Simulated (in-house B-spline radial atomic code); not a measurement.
# Fm²⁺: a fraction of an electron removed from 5f, part 2 of 2

The exact energy is linear between whole electron numbers. How far does r2SCAN0 stray from that for Fm²⁺, with charge removed from 5f step by step?

Calculated with an in-house B-spline radial atomic code; scalar-relativistic (X2C) r2SCAN0, spin-polarised. The exact energy is linear between whole electron numbers. How far does r2SCAN0 stray from that for Fm²⁺, with charge removed from 5f step by step?

## Step 10: 0.86 electron removed from 5f

Settings, as recorded:

```ini
Z = 100
electrons = 97.14
configuration = [Rn] 5f11.14
hamiltonian = x2c
method = r2scan0
spin_polarised = True
nucleus = fermi
rms_radius = 5.885171946257791
mass_number = 257
atomic_mass = 257.095105419
speed_of_light = 137.035999084
```

From the record:

```text
{
  "status": "converged",
  "iterations": 9,
  "energy [hartree]": {"total": -34740.1141325, "kinetic": 44772.5342161, "nuclear": -91708.809014, "coulomb": 12764.4420797, "exact_exchange": -139.747541564, "xc": -428.533872688},
  "orbitals [hartree, bohr; first row names the columns]": [
    ["name", "occ", "eps", "<r>"],
    ["1s up", 1.0, -5226.445, 0.011006],
    ["1s down", 1.0, -5226.445, 0.011006],
    ["2s up", 1.0, -1012.9481, 0.04918],
    ["2s down", 1.0, -1012.9479, 0.04918],
    ["2p up", 3.0, -823.46427, 0.04712],
    ["2p down", 3.0, -823.46384, 0.047119],
    ["3s up", 1.0, -264.53494, 0.12926],
    ["3s down", 1.0, -264.50982, 0.12926],
    ["3p up", 3.0, -212.46345, 0.13484],
    ["3p down", 3.0, -212.43596, 0.13483],
    ["3d up", 5.0, -169.05053, 0.12459],
    ["3d down", 5.0, -169.02622, 0.12458],
    ["4s up", 1.0, -72.00497, 0.27907],
    ["4s down", 1.0, -71.99291, 0.27911],
    ["4p up", 3.0, -54.856129, 0.30236],
    ["4p down", 3.0, -54.847656, 0.30238],
    ["4d up", 5.0, -38.38887, 0.31455],
    ["4d down", 5.0, -38.378276, 0.31454],
    ["5s up", 1.0, -17.543466, 0.57043],
    ["5s down", 1.0, -17.472074, 0.56942],
    ["5p up", 3.0, -12.024368, 0.64209],
    ["5p down", 3.0, -11.926929, 0.64084],
    ["4f up", 7.0, -22.318383, 0.30484],
    ["4f down", 7.0, -22.292662, 0.30488],
    ["5d up", 5.0, -6.3854889, 0.74502],
    ["5d down", 5.0, -6.2592218, 0.74396],
    ["6s up", 1.0, -3.3788134, 1.2479],
    ["6s down", 1.0, -3.3048315, 1.257],
    ["6p up", 3.0, -2.0105086, 1.5356],
    ["6p down", 3.0, -1.9638052, 1.5517],
    ["5f up", 7.0, -1.3257396, 1.0531],
    ["5f down", 4.14, -1.1504819, 1.081]
  ],
  "sum_r [bohr^k]": {"-1": 976.3726, "1": 48.54996, "2": 48.41265},
  "energy_minus_base [hartree]": 0.796966629
}
```

It took 0.51 s on 1 thread, shared host.

## Step 11: 0.9 electron removed from 5f

Settings: those of step 10 with these lines changed.

```diff
@@ -1,4 +1,4 @@
 Z = 100
-electrons = 97.14
-configuration = [Rn] 5f11.14
+electrons = 97.1
+configuration = [Rn] 5f11.1
 hamiltonian = x2c
```

From the record:

```text
{
  "status": "converged",
  "iterations": 9,
  "energy [hartree]": {"total": -34740.067684, "kinetic": 44772.5148606, "nuclear": -91706.3390045, "coulomb": 12762.0111813, "exact_exchange": -139.741284022, "xc": -428.513437505},
  "orbitals [hartree, bohr; first row names the columns]": [
    ["name", "occ", "eps", "<r>"],
    ["1s up", 1.0, -5226.4699, 0.011006],
    ["1s down", 1.0, -5226.4699, 0.011006],
    ["2s up", 1.0, -1012.9735, 0.04918],
    ["2s down", 1.0, -1012.9732, 0.04918],
    ["2p up", 3.0, -823.4896, 0.04712],
    ["2p down", 3.0, -823.48916, 0.047119],
    ["3s up", 1.0, -264.5609, 0.12926],
    ["3s down", 1.0, -264.5354, 0.12926],
    ["3p up", 3.0, -212.48943, 0.13484],
    ["3p down", 3.0, -212.46152, 0.13483],
    ["3d up", 5.0, -169.07648, 0.12459],
    ["3d down", 5.0, -169.0518, 0.12458],
    ["4s up", 1.0, -72.0308, 0.27907],
    ["4s down", 1.0, -72.018558, 0.27911],
    ["4p up", 3.0, -54.881912, 0.30236],
    ["4p down", 3.0, -54.873311, 0.30238],
    ["4d up", 5.0, -38.41466, 0.31455],
    ["4d down", 5.0, -38.403905, 0.31454],
    ["5s up", 1.0, -17.569573, 0.57042],
    ["5s down", 1.0, -17.497083, 0.5694],
    ["5p up", 3.0, -12.050432, 0.64208],
    ["5p down", 3.0, -11.951507, 0.64081],
    ["4f up", 7.0, -22.34431, 0.30484],
    ["4f down", 7.0, -22.318196, 0.30488],
    ["5d up", 5.0, -6.4112906, 0.74495],
    ["5d down", 5.0, -6.2831238, 0.74388],
    ["6s up", 1.0, -3.401798, 1.2472],
    ["6s down", 1.0, -3.3267575, 1.2565],
    ["6p up", 3.0, -2.0314374, 1.5338],
    ["6p down", 3.0, -1.9840356, 1.55],
    ["5f up", 7.0, -1.3499089, 1.0515],
    ["5f down", 4.1, -1.1719458, 1.0793]
  ],
  "sum_r [bohr^k]": {"-1": 976.3479, "1": 48.47593, "2": 48.25418},
  "energy_minus_base [hartree]": 0.843415066
}
```

Run time: 0.5 s. Hardware: 1 thread, shared host.

## Step 12: 1 electron removed from 5f

Settings: those of step 11 with these lines changed.

```diff
@@ -1,4 +1,4 @@
 Z = 100
-electrons = 97.1
-configuration = [Rn] 5f11.1
+electrons = 97.0
+configuration = [Rn] 5f11
 hamiltonian = x2c
```

From the record:

```text
{
  "status": "converged",
  "iterations": 9,
  "energy [hartree]": {"total": -34739.9477933, "kinetic": 44772.4634701, "nuclear": -91700.1194225, "coulomb": 12755.8957562, "exact_exchange": -139.725682837, "xc": -428.461914235},
  "orbitals [hartree, bohr; first row names the columns]": [
    ["name", "occ", "eps", "<r>"],
    ["1s up", 1.0, -5226.5325, 0.011006],
    ["1s down", 1.0, -5226.5326, 0.011006],
    ["2s up", 1.0, -1013.0373, 0.04918],
    ["2s down", 1.0, -1013.037, 0.04918],
    ["2p up", 3.0, -823.55338, 0.04712],
    ["2p down", 3.0, -823.55292, 0.047119],
    ["3s up", 1.0, -264.6263, 0.12926],
    ["3s down", 1.0, -264.59984, 0.12926],
    ["3p up", 3.0, -212.55487, 0.13484],
    ["3p down", 3.0, -212.52591, 0.13483],
    ["3d up", 5.0, -169.14183, 0.12459],
    ["3d down", 5.0, -169.11621, 0.12458],
    ["4s up", 1.0, -72.095845, 0.27907],
    ["4s down", 1.0, -72.083142, 0.27911],
    ["4p up", 3.0, -54.946839, 0.30236],
    ["4p down", 3.0, -54.937913, 0.30238],
    ["4d up", 5.0, -38.479602, 0.31455],
    ["4d down", 5.0, -38.468439, 0.31454],
    ["5s up", 1.0, -17.635291, 0.57042],
    ["5s down", 1.0, -17.56004, 0.56935],
    ["5p up", 3.0, -12.11603, 0.64204],
    ["5p down", 3.0, -12.013369, 0.64073],
    ["4f up", 7.0, -22.409597, 0.30484],
    ["4f down", 7.0, -22.382494, 0.30488],
    ["5d up", 5.0, -6.4762093, 0.74476],
    ["5d down", 5.0, -6.343271, 0.74366],
    ["6s up", 1.0, -3.4595599, 1.2455],
    ["6s down", 1.0, -3.3818663, 1.255],
    ["6p up", 3.0, -2.0840245, 1.5292],
    ["6p down", 3.0, -2.0348702, 1.5458],
    ["5f up", 7.0, -1.4107106, 1.0475],
    ["5f down", 4.0, -1.2259514, 1.0753]
  ],
  "sum_r [bohr^k]": {"-1": 976.2858, "1": 48.29222, "2": 47.86381},
  "energy_minus_base [hartree]": 0.963305781
}
```

Run time: 0.49 s. Hardware: 1 thread, shared host.

## Step 13: Results

This closing draws on all 2 parts.

| fraction | energy change (eV) | less the straight line (eV) | level 5f down (eV) | sum of <r²> (bohr²) |
| --- | --- | --- | --- | --- |
| 0 | 0.0000 | 0.0000 | -19.317 | 52.218 |
| 0.12 | 2.4139 | -0.7316 | -20.919 | 51.632 |
| 0.15 | 3.0476 | -0.8843 | -21.324 | 51.489 |
| 0.33 | 7.1063 | -1.5439 | -23.782 | 50.656 |
| 0.42 | 9.3028 | -1.7066 | -25.030 | 50.254 |
| 0.5 | 11.3499 | -1.7565 | -26.150 | 49.905 |
| 0.56 | 12.9443 | -1.7349 | -26.997 | 49.647 |
| 0.68 | 16.2862 | -1.5385 | -28.705 | 49.143 |
| 0.86 | 21.6866 | -0.8565 | -31.306 | 48.413 |
| 0.9 | 22.9505 | -0.6411 | -31.890 | 48.254 |
| 1 | 26.2129 | 0.0000 | -33.360 | 47.864 |

From fraction 0 to 1 the energy changes by 26.213 eV. It sags under the straight line by up to 1.76 eV (at 0.5); exact theory is straight between whole electron numbers, so this convex bend is an error (delocalisation) that favours fractional charges. Slater's transition state, the slope from the orbital energy at fraction 0.5 (Janak's theorem), gives 26.150 eV for the whole step. The tabulated ionisation energy is 23.2 ± 0.4 eV (semi-empirical; NIST Atomic Spectra Database), so the whole step is off by +3.01 eV, and minus the highest level at fraction 0 (19.317 eV) by -3.88 eV. Spin-orbit coupling is left out. Open shells are averaged (over orientations, and over spins where the run is restricted), while tables refer to the lowest levels. Here exact exchange is taken at spherical fractional occupations, which leaves self-interaction in open p, d and f shells; that spoils the energies somewhat, at whole numbers too.
